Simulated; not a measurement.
**SrTiO3: the cell at several levels of theory**

Cell and atoms of SrTiO3 built on the database structure prototype are relaxed in turn with PBE, r2SCAN and PBEsol.

Program: an electronic-structure code. PAW datasets, plane waves, zero pressure. No spin polarisation and no zero-point or thermal motion.

**1. The structure to begin with**

Space group I4/mcm (No. 140), tetragonal; conventional cell a = 5.532 Å, c = 7.829 Å, 11.98 Å³ an atom. Near Sr stand 12 O at 2.72–2.82 Å; near Ti stand 6 O at 1.96 Å; near O stand 2 Ti at 1.96 Å and 4 Sr at 2.72–2.82 Å; near O stand 2 Ti at 1.96 Å and 4 Sr at 2.77 Å.

Structure file:

```cif
data_structure
_symmetry_space_group_name_H-M 'I4/mcm'
_symmetry_Int_Tables_number 140
_cell_length_a 5.5316
_cell_length_b 5.5316
_cell_length_c 7.8294
_cell_angle_alpha 90.000
_cell_angle_beta 90.000
_cell_angle_gamma 90.000
_cell_volume 239.57
loop_
_atom_site_label
_atom_site_type_symbol
_atom_site_symmetry_multiplicity
_atom_site_Wyckoff_symbol
_atom_site_fract_x
_atom_site_fract_y
_atom_site_fract_z
_atom_site_occupancy
Sr1 Sr 4 b 0.00000 0.50000 0.25000 1
Ti1 Ti 4 c 0.00000 0.00000 0.00000 1
O1 O 8 h 0.74105 0.24105 0.00000 1
O2 O 4 a 0.50000 0.50000 0.25000 1
```

**2. Relaxation with PBE**

input.yaml

```yaml
crystal:
  lattice:
    - [-2.7657960125, 2.7657960125, 3.91472011]
    - [2.7657960125, -2.7657960125, 3.91472011]
    - [2.7657960125, 2.7657960125, -3.91472011]
  atoms:
    - { symbol: Sr, position: [0.75, 0.25, 0.5] }
    - { symbol: Sr, position: [0.25, 0.75, 0.5] }
    - { symbol: Ti, position: [0.0, 0.0, 0.0] }
    - { symbol: Ti, position: [0.5, 0.5, 0.0] }
    - { symbol: O, position: [0.24105102, 0.74105102, 0.98210203] }
    - { symbol: O, position: [0.74105102, 0.75894898, 0.5] }
    - { symbol: O, position: [0.25894898, 0.24105102, 0.5] }
    - { symbol: O, position: [0.75, 0.75, 0.0] }
    - { symbol: O, position: [0.75894898, 0.25894898, 0.01789797] }
    - { symbol: O, position: [0.25, 0.25, 0.0] }
kpoints:
  mp_grid: { grid: [6, 6, 6] }
hamiltonian:
  xc: pbe
scf:
  occupations: { method: fermi_dirac, width: 0.02 }
relax:
  f_tol: 0.005
  cell: {}
```

The run is started by

```bash
$ dft run input.yaml --threads 4 --pin off --max-ram 6451MiB --backend cpu --events-out ev --progress --plain --runs-dir out
```

Log:

```text
Warning: RAYON_NUM_THREADS=4 ignored (pool sized by the plan → 4); use --threads N
Engine: dft, aarch64-unknown-linux-gnu
Pseudopotentials: kind: paw
Pseudopotential: Sr, paw, valence charge 10, recommended cutoff 420 eV (normal), Sr.paw
Pseudopotential: Ti, paw, valence charge 12, recommended cutoff 420 eV (normal), Ti.paw
Pseudopotential: O, paw, valence charge 6, recommended cutoff 420 eV (normal), O.paw
Functional definition: PBE
  parameter kappa = 0.804
  parameter beta = 0.06672455060314922
  exchange = pbe_x(kappa = kappa, mu = beta*pi^2/3)
  correlation = pbe_c(beta = beta)
Crystal: 10 atoms, lattice volume = 119.785 Å³
Basis set: ecut = 420 eV, 2325 PW (Γ), exchange–correlation on 80×80×80 points (8 copies of the dense FFT grid, shifted against one another)
Bands: 50, of which v1, the nominal top of the filled ones, is band 40 counted from 1 (39 counted from 0)
Symmetry: 16 space group operations
Space group: I4/mcm (ITA 140), of the structure as read, at distance tolerance 4.9e-5 Å
k-points: 30 of 216
Non-local potential: Sr, projectors of the file, l = 0: 3, l = 1: 2, l = 2: 2
Non-local potential: Ti, projectors of the file, l = 0: 3, l = 1: 2, l = 2: 3, l = 3: 1
Non-local potential: O, projectors of the file, l = 0: 2, l = 1: 2, l = 2: 1
PAW form: soft (Blöchl's): semilocal exchange-correlation on the pseudo side does not see the compensation charge
PAW one-centre angular grid: Sr, 110 points (default); XC on 64 Gauss nodes
PAW one-centre angular grid: Ti, 590 points (default); XC on 64 Gauss nodes
PAW one-centre angular grid: O, 110 points (default); XC on 64 Gauss nodes
Initial density: superposition of atomic densities (neutral atoms: chi_scale 0, normalization atom), corrected by the library's trained network
Initial wavefunctions: pseudopotential atomic-orbital guess
Functional: x = pbe(κ = 0.804, μ = 0.2195149727645171), c = pbe(β = 0.06672455060314922)
SCF iter   1: F=—  HF=-15508.953871 eV  |F-HF|=—  |Δ(HF+E_count)|=         —  Δρ=2.01e-3  dr2=2.91e-3  ethr=1.77e-3  ⟨swp⟩=7.8  Hψ=6883  notcnv=0  defer=6
preconditioner: auto → Resta (q_TF=auto, 2.551 Å⁻¹)  ε∞=5.7  [insulator: Δε(μ)=1.873 eV  Ē_g=12.127 eV  σ=0.020 eV  W_gap=1.00  n_scr=26 (ndim 8)  ℏωp=26.3 eV  f_vac=0.000  D(μ)=0.00/eV (n_scr^D=0)  ε∞_Penn≈5.7]
SCF iter   2: F=—  HF=-15508.955995 eV  |F-HF|=—  |Δ(HF+E_count)|=   2.12e-3  Δρ=9.11e-4  dr2=3.51e-4  ethr=3.64e-6  ⟨swp⟩=3.1  Hψ=3183  notcnv=0  defer=78
SCF iter   3: F=—  HF=-15508.956261 eV  |F-HF|=—  |Δ(HF+E_count)|=   2.66e-4  Δρ=1.83e-4  dr2=3.28e-5  ethr=4.38e-7  ⟨swp⟩=2.3  Hψ=1966  notcnv=0  defer=78
SCF iter   4: F=—  HF=-15508.956255 eV  |F-HF|=—  |Δ(HF+E_count)|=   5.76e-6  Δρ=4.32e-5  dr2=3.66e-6  ethr=4.10e-8  ⟨swp⟩=2.0  Hψ=1633  notcnv=0  defer=78
SCF iter   5: F=—  HF=-15508.956255 eV  |F-HF|=—  |Δ(HF+E_count)|=   5.07e-7  Δρ=1.49e-5  dr2=2.47e-7  ethr=4.58e-9  ⟨swp⟩=2.2  Hψ=2140  notcnv=0  defer=78
SCF iter   6: F=-15508.956254 eV  HF=-15508.956254 eV  |F-HF|=1.13e-8  |Δ(HF+E_count)|=   4.71e-8  Δρ=2.85e-6  dr2=1.78e-8  ethr=1.25e-10  ⟨swp⟩=4.8  Hψ=5193  notcnv=0
SCF 1 converged in 6 iterations: F = -15508.956254 eV  dr2 = 1.78e-8
relax step   1: F+E_penalty+E_count = -15508.95625447 eV  Δ(F+E_penalty+E_count) = +0.000e0 eV  max|allowed force component| = 1.621e-2 eV/Å  Δτ_max = 0.0000 Å  P = +3.193 GPa  Ω = 119.785 Å³  (6 SCF iters, dr2 threshold 1.00e-7 eV, accepted)
Crystal: 10 atoms, lattice volume = 121.743 Å³
Basis set: ecut = 420 eV, 2421 PW (Γ), exchange–correlation on 80×80×80 points (8 copies of the dense FFT grid, shifted against one another)
Initial density: handed on by an earlier stage of this run
Initial wavefunctions: those handed on with the density
iter 1 solved again at ethr=4.86e-6 eV; its pass at ethr=3.10e-3 eV (dr2=3.89e-3 eV) is discarded
SCF iter   1: F=—  HF=-15508.970610 eV  |F-HF|=—  |Δ(HF+E_count)|=         —  Δρ=2.12e-3  dr2=4.12e-3  ethr=4.86e-6  ⟨swp⟩=2.8  Hψ=6704  notcnv=0  defer=1
preconditioner: auto → Resta (q_TF=auto, 2.544 Å⁻¹)  ε∞=5.7  [insulator: Δε(μ)=1.841 eV  Ē_g=12.027 eV  σ=0.020 eV  W_gap=1.00  n_scr=26 (ndim 8)  ℏωp=26.1 eV  f_vac=0.001  D(μ)=0.00/eV (n_scr^D=0)  ε∞_Penn≈5.7]
SCF iter   2: F=—  HF=-15508.969850 eV  |F-HF|=—  |Δ(HF+E_count)|=   7.59e-4  Δρ=6.77e-4  dr2=4.45e-4  ethr=4.86e-6  ⟨swp⟩=2.0  Hψ=2333  notcnv=0
SCF iter   3: F=—  HF=-15508.969828 eV  |F-HF|=—  |Δ(HF+E_count)|=   2.21e-5  Δρ=2.24e-4  dr2=4.91e-5  ethr=5.56e-7  ⟨swp⟩=2.6  Hψ=2382  notcnv=0
iter 4 did not close the SCF: its close was put off for the readings that it lacked (scf_convergence_deferred on its scf_iter line)
SCF iter   4: F=-15508.969848 eV  HF=-15508.969846 eV  |F-HF|=1.38e-6  |Δ(HF+E_count)|=   1.84e-5  Δρ=3.66e-5  dr2=9.42e-7  ethr=6.14e-8  ⟨swp⟩=2.1  Hψ=2193  notcnv=0
iter 5 did not close the SCF: its close was put off for the readings that it lacked (scf_convergence_deferred on its scf_iter line)
SCF iter   5: F=-15508.969848 eV  HF=-15508.969848 eV  |F-HF|=4.44e-8  |Δ(HF+E_count)|=   1.51e-6  Δρ=6.43e-6  dr2=5.16e-8  ethr=1.18e-9  ⟨swp⟩=2.0  Hψ=2329  notcnv=0
SCF iter   6: F=-15508.969848 eV  HF=-15508.969848 eV  |F-HF|=3.11e-9  |Δ(HF+E_count)|=   6.16e-8  Δρ=1.75e-6  dr2=5.11e-9  ethr=6.45e-11  ⟨swp⟩=2.0  Hψ=5129  notcnv=0
SCF 2 converged in 6 iterations: F = -15508.969848 eV  dr2 = 5.11e-9
relax step   2: F+E_penalty+E_count = -15508.96984808 eV  Δ(F+E_penalty+E_count) = -1.359e-2 eV  max|allowed force component| = 1.317e-2 eV/Å  Δτ_max = 0.0019 Å  P = +0.195 GPa  Ω = 121.743 Å³  energy of the carried Pulay correction = -7.023e-3 eV  (6 SCF iters, dr2 threshold 1.00e-6 eV, accepted)
Crystal: 10 atoms, lattice volume = 121.876 Å³
iter 1 solved again at ethr=7.47e-8 eV; its pass at ethr=3.10e-3 eV (dr2=5.98e-5 eV) is discarded
SCF iter   1: F=—  HF=-15508.969758 eV  |F-HF|=—  |Δ(HF+E_count)|=         —  Δρ=2.93e-4  dr2=5.81e-5  ethr=7.47e-8  ⟨swp⟩=2.5  Hψ=6580  notcnv=0
preconditioner: auto → Resta (q_TF=auto, 2.543 Å⁻¹)  ε∞=5.7  [insulator: Δε(μ)=1.859 eV  Ē_g=12.028 eV  σ=0.020 eV  W_gap=1.00  n_scr=26 (ndim 8)  ℏωp=26.1 eV  f_vac=0.000  D(μ)=0.00/eV (n_scr^D=0)  ε∞_Penn≈5.7]
SCF iter   2: F=—  HF=-15508.969750 eV  |F-HF|=—  |Δ(HF+E_count)|=   7.57e-6  Δρ=1.56e-4  dr2=1.72e-5  ethr=7.26e-8  ⟨swp⟩=2.0  Hψ=2391  notcnv=0
SCF iter   3: F=—  HF=-15508.969754 eV  |F-HF|=—  |Δ(HF+E_count)|=   3.34e-6  Δρ=3.57e-5  dr2=1.32e-6  ethr=2.15e-8  ⟨swp⟩=1.0  Hψ=1500  notcnv=0
iter 4 did not close the SCF: its close was put off for the readings that it lacked (scf_convergence_deferred on its scf_iter line)
SCF iter   4: F=-15508.969754 eV  HF=-15508.969754 eV  |F-HF|=2.60e-8  |Δ(HF+E_count)|=   2.83e-7  Δρ=5.58e-6  dr2=2.23e-8  ethr=1.64e-9  ⟨swp⟩=2.3  Hψ=2310  notcnv=0
iter 5 did not close the SCF: its close was put off for the readings that it lacked (scf_convergence_deferred on its scf_iter line)
SCF iter   5: F=-15508.969754 eV  HF=-15508.969754 eV  |F-HF|=1.65e-9  |Δ(HF+E_count)|=   2.94e-8  Δρ=1.25e-6  dr2=1.56e-9  ethr=2.79e-11  ⟨swp⟩=2.0  Hψ=2405  notcnv=0
SCF iter   6: F=-15508.969754 eV  HF=-15508.969754 eV  |F-HF|=3.27e-11  |Δ(HF+E_count)|=   2.00e-9  Δρ=2.65e-7  dr2=9.57e-11  ethr=1.94e-12  ⟨swp⟩=2.0  Hψ=4244  notcnv=0
SCF 3 converged in 6 iterations: F = -15508.969754 eV  dr2 = 9.57e-11
relax step   3: F+E_penalty+E_count = -15508.96975394 eV  Δ(F+E_penalty+E_count) = +9.414e-5 eV  max|allowed force component| = 1.330e-2 eV/Å  Δτ_max = 0.0040 Å  P = -0.007 GPa  Ω = 121.876 Å³  energy of the carried Pulay correction = -7.497e-3 eV  (6 SCF iters, dr2 threshold 9.73e-8 eV, accepted)
[... 10 lines left out ...]
relax step   4: F+E_penalty+E_count = -15508.97047059 eV  Δ(F+E_penalty+E_count) = -7.166e-4 eV  max|allowed force component| = 1.341e-2 eV/Å  Δτ_max = 0.0251 Å  P = -0.419 GPa  Ω = 122.129 Å³  energy of the carried Pulay correction = -8.396e-3 eV  (6 SCF iters, dr2 threshold 1.10e-8 eV, accepted)
[... 11 lines left out ...]
relax step   5: F+E_penalty+E_count = -15508.97534942 eV  Δ(F+E_penalty+E_count) = -4.879e-3 eV  max|allowed force component| = 6.369e-3 eV/Å  Δτ_max = 0.0507 Å  P = -0.066 GPa  Ω = 121.799 Å³  energy of the carried Pulay correction = -7.223e-3 eV  (6 SCF iters, dr2 threshold 4.73e-7 eV, accepted)
[... 10 lines left out ...]
relax step   6: F+E_penalty+E_count = -15508.97597357 eV  Δ(F+E_penalty+E_count) = -6.241e-4 eV  max|allowed force component| = 2.473e-4 eV/Å  Δτ_max = 0.0188 Å  P = -0.022 GPa  Ω = 121.728 Å³  energy of the carried Pulay correction = -6.972e-3 eV  (6 SCF iters, dr2 threshold 1.34e-8 eV, accepted)
[... 10 lines left out ...]
relax step   7: F+E_penalty+E_count = -15508.98383013 eV  Δ(F+E_penalty+E_count) = -7.857e-3 eV  max|allowed force component| = 1.970e-4 eV/Å  Δτ_max = 0.0000 Å  P = +0.091 GPa  Ω = 121.728 Å³  stress off target by 1.17e-1 GPa  SCF on the basis re-selected at this cell (its energy is not comparable with the rows above)  (6 SCF iters)
[... 13 lines left out ...]
relax step   8: F+E_penalty+E_count = -15508.98362541 eV  Δ(F+E_penalty+E_count) = +2.047e-4 eV  max|allowed force component| = 1.812e-6 eV/Å  Δτ_max = 0.0005 Å  P = +0.003 GPa  Ω = 121.791 Å³  energy of the carried Pulay correction = -2.249e-4 eV  (6 SCF iters, dr2 threshold 3.44e-8 eV, accepted)
iter 1 solved again at ethr=4.89e-7 eV; its pass at ethr=3.10e-3 eV (dr2=3.91e-4 eV) is discarded
SCF iter   1: F=—  HF=-15508.983841 eV  |F-HF|=—  |Δ(HF+E_count)|=         —  Δρ=4.80e-6  dr2=1.46e-8  ethr=4.89e-7  ⟨swp⟩=4.2  Hψ=11037  notcnv=0
eigensolver tolerance schedule: the retry pair's looser diagonalisation over-reported the residual by 26761.72 of it (diagonalisation noise at an unbounded share of the residual, at the tolerance the schedule requests for it); recorded, not acted on — ethr = c·dr2/N_el stays at c = 1.0e-1
SCF iter   2: F=—  HF=-15508.983821 eV  |F-HF|=—  |Δ(HF+E_count)|=   2.01e-5  Δρ=3.25e-6  dr2=6.28e-9  ethr=1.83e-11  ⟨swp⟩=4.2  Hψ=4336  notcnv=0
SCF iter   3: F=—  HF=-15508.983821 eV  |F-HF|=—  |Δ(HF+E_count)|=  1.64e-10  Δρ=1.74e-6  dr2=1.39e-9  ethr=7.85e-12  ⟨swp⟩=2.0  Hψ=2008  notcnv=0
iter 4 did not close the SCF: its close was put off for the readings that it lacked (scf_convergence_deferred on its scf_iter line)
SCF iter   4: F=-15508.983821 eV  HF=-15508.983821 eV  |F-HF|=4.18e-11  |Δ(HF+E_count)|=  9.35e-10  Δρ=2.95e-7  dr2=3.76e-11  ethr=1.73e-12  ⟨swp⟩=2.0  Hψ=2367  notcnv=0
iter 5 did not close the SCF: its close was put off for the readings that it lacked (scf_convergence_deferred on its scf_iter line)
SCF iter   5: F=-15508.983821 eV  HF=-15508.983821 eV  |F-HF|=3.64e-12  |Δ(HF+E_count)|=  5.46e-11  Δρ=3.86e-8  dr2=3.40e-12  ethr=1.00e-12  ⟨swp⟩=1.0  Hψ=1500  notcnv=0
iter 6 did not close the SCF: its close was put off for the readings that it lacked (scf_convergence_deferred on its scf_iter line)
SCF iter   6: F=-15508.983821 eV  HF=-15508.983821 eV  |F-HF|=0.00e0  |Δ(HF+E_count)|=  1.82e-12  Δρ=2.66e-8  dr2=1.27e-12  ethr=1.00e-12  ⟨swp⟩=1.0  Hψ=1500  notcnv=0
iter 7 did not close the SCF: its close was put off for the readings that it lacked (scf_convergence_deferred on its scf_iter line)
SCF iter   7: F=-15508.983821 eV  HF=-15508.983821 eV  |F-HF|=3.64e-12  |Δ(HF+E_count)|=  1.82e-12  Δρ=1.36e-8  dr2=2.54e-13  ethr=1.00e-12  ⟨swp⟩=1.0  Hψ=1500  notcnv=0
SCF iter   8: F=-15508.983821 eV  HF=-15508.983821 eV  |F-HF|=5.46e-12  |Δ(HF+E_count)|=  1.82e-12  Δρ=6.54e-9  dr2=5.52e-14  ethr=1.00e-12  ⟨swp⟩=2.0  Hψ=3579  notcnv=0
SCF 9 converged in 8 iterations: F = -15508.983821 eV  dr2 = 5.52e-14
relax step   9: F+E_penalty+E_count = -15508.98382070 eV  Δ(F+E_penalty+E_count) = -1.953e-4 eV  max|allowed force component| = 5.868e-7 eV/Å  Δτ_max = 0.0000 Å  P = +0.004 GPa  Ω = 121.791 Å³  stress off target by 5.67e-3 GPa  SCF on the basis re-selected at this cell (its energy is not comparable with the rows above)  (8 SCF iters)
basis re-selected at this cell: Δ(F+E_penalty+E_count) = -1.953e-4 eV, ΔP = +0.001 GPa vs the last step (what re-selecting the basis moved, of the pressure what is left beyond the Pulay correction that the steps carried, after the strain that the cell walked since its last selection, with what the two solves' SCF thresholds leave and, on support functions, any second-order correction that the steps lacked; it is no measure of the basis error at this ecutwfc). This SCF's stress stands 5.67e-3 GPa from its target on what of the cell is left free (relax.cell.stress_tol is 5.00e-2 GPa) and its largest allowed force component is 5.87e-7 eV/Å (relax.f_tol is 5.00e-3 eV/Å): within both
SCF converged after 8 iterations
Free energy (F): -15508.983821 eV
Harris-Foulkes:  -15508.983821 eV  (|F-HF|=5.46e-12)
Internal energy: -15508.983821 eV  (E = F + TS)
E sigma→0 (E₀):  -15508.983821 eV
Fermi energy:    10.558165 eV
--- Per-component energies (eV) ---
  E_band       = -435.404951
  E_kinetic    = 2091.628860
  E_local      = -4810.782929  (includes V_loc(G=0)·N_el)
  E_nonlocal   = 695.796664
  E_hartree    = 1679.387436
  E_xc         = -991.967745
  E_vxc        = -1143.163802  (∫ρ·V_xc dr)
  E_paw        = -8426.722738  (= ΣΔE_a)
  E_vpaw       = -627.673675  (= ΣTr[D̂ρ^β])
  E_aug_tail   = 0.015071  (compensation charges beyond the density's cutoff)
  E_ewald      = -5746.338439
  E_smearing   = -0.000000  (= −TS)
  E_closure    = 0.000000  (closes the sum)
  Σ components = -15508.983821   (vs F -15508.983821, Δ=0.00e0)
--- Forces (eV/Å), atoms counted from 1 ---
  atom   1  Sr     0.00000000     0.00000000     0.00000000
  atom   2  Sr     0.00000000     0.00000000     0.00000000
  atom   3  Ti     0.00000000    -0.00000000     0.00000000
  atom   4  Ti     0.00000000     0.00000000    -0.00000000
  atom   5  O     -0.00000059    -0.00000059    -0.00000000
  atom   6  O      0.00000059    -0.00000059     0.00000000
  atom   7  O     -0.00000059     0.00000059     0.00000000
  atom   8  O      0.00000000     0.00000000     0.00000000
  atom   9  O      0.00000059     0.00000059    -0.00000000
  atom  10  O      0.00000000     0.00000000     0.00000000
  max |Σ_I F_I| component: 1.14e-17 eV/Å
--- Stress (GPa, compression-positive) ---
        0.005672      -0.000000      -0.000000
       -0.000000       0.005672      -0.000000
        0.000000      -0.000000       0.001355
  P = ⅓ Tr σ = 0.0042 GPa (0.042 kbar)
--- Relaxed structure (7 steps of the walk, 7 accepted, 2 SCFs on fresh bases) ---
  F+E_penalty+E_count = -15508.98382070 eV   max|allowed force component| = 5.868e-7 eV/Å   (the final SCF, on the basis selected at the relaxed cell)
  cell:  # Å, volume = 121.7914 Å³
    - [-2.7776488015541214, 2.7776488015541214, 3.9464071332780484]
    - [2.7776488015541214, -2.7776488015541214, 3.9464071332780484]
    - [2.7776488015541214, 2.7776488015541214, -3.9464071332780484]
  atoms:
    - { symbol: Sr, position: [0.7499999999999999, 0.25, 0.5] }
    - { symbol: Sr, position: [0.25, 0.7499999999999999, 0.5] }
    - { symbol: Ti, position: [-6.174057717731499e-20, -6.272058633885995e-20, -1.2446116351617503e-19] }
    - { symbol: Ti, position: [0.49999999999999994, 0.49999999999999994, -1.2446116351617535e-19] }
    - { symbol: O, position: [0.22826669227649404, 0.7282666922764942, 0.9565333845529881] }
    - { symbol: O, position: [0.728266692276494, 0.7717333077235058, 0.4999999999999999] }
    - { symbol: O, position: [0.2717333077235059, 0.22826669227649402, 0.4999999999999999] }
    - { symbol: O, position: [0.7499999999999999, 0.7499999999999999, -1.2446116351617518e-19] }
    - { symbol: O, position: [0.7717333077235059, 0.27173330772350596, 0.04346661544701197] }
    - { symbol: O, position: [0.24999999999999997, 0.24999999999999997, -1.2446116351617515e-19] }
```

It took 18 s on 4 threads of Arm Neoverse V2, shared host; peak memory 0.56 GiB.

Step by step:

| step | energy change (meV/atom) | largest force (eV/Å) | pressure (GPa) | volume (Å³/atom) |
| --- | --- | --- | --- | --- |
| 1 | 0.0 | 0.0162 | 3.19 | 11.978 |
| 2 | -1.4 | 0.0132 | 0.19 | 12.174 |
| 3 | -1.3 | 0.0133 | -0.01 | 12.188 |
| 4 | -1.4 | 0.0134 | -0.42 | 12.213 |
| 5 | -1.9 | 0.0064 | -0.07 | 12.180 |
| 6 | -2.0 | 0.0002 | -0.02 | 12.173 |
| 7 | -2.8 | 0.0002 | 0.09 | 12.173 |
| 8 | -2.7 | 0.0000 | 0.00 | 12.179 |
| 9 | -2.8 | 0.0000 | 0.00 | 12.179 |

Step 7 solves the same cell on a plane-wave basis chosen anew, so the energy can jump there without a move.

The table lists every geometry solved, with passes on a fresh basis, whose energies don't compare exactly with the rows above.

|  | before | after | change |
| --- | --- | --- | --- |
| a (Å) | 5.532 | 5.555 | +0.43 % |
| c (Å) | 7.829 | 7.893 | +0.81 % |
| volume (Å³/atom) | 11.978 | 12.179 | +1.68 % |
| shortest distance (Å) | 1.957 | 1.972 | +0.74 % |
| space group | I4/mcm | I4/mcm | same |

(Continued in part 2 of 3.)
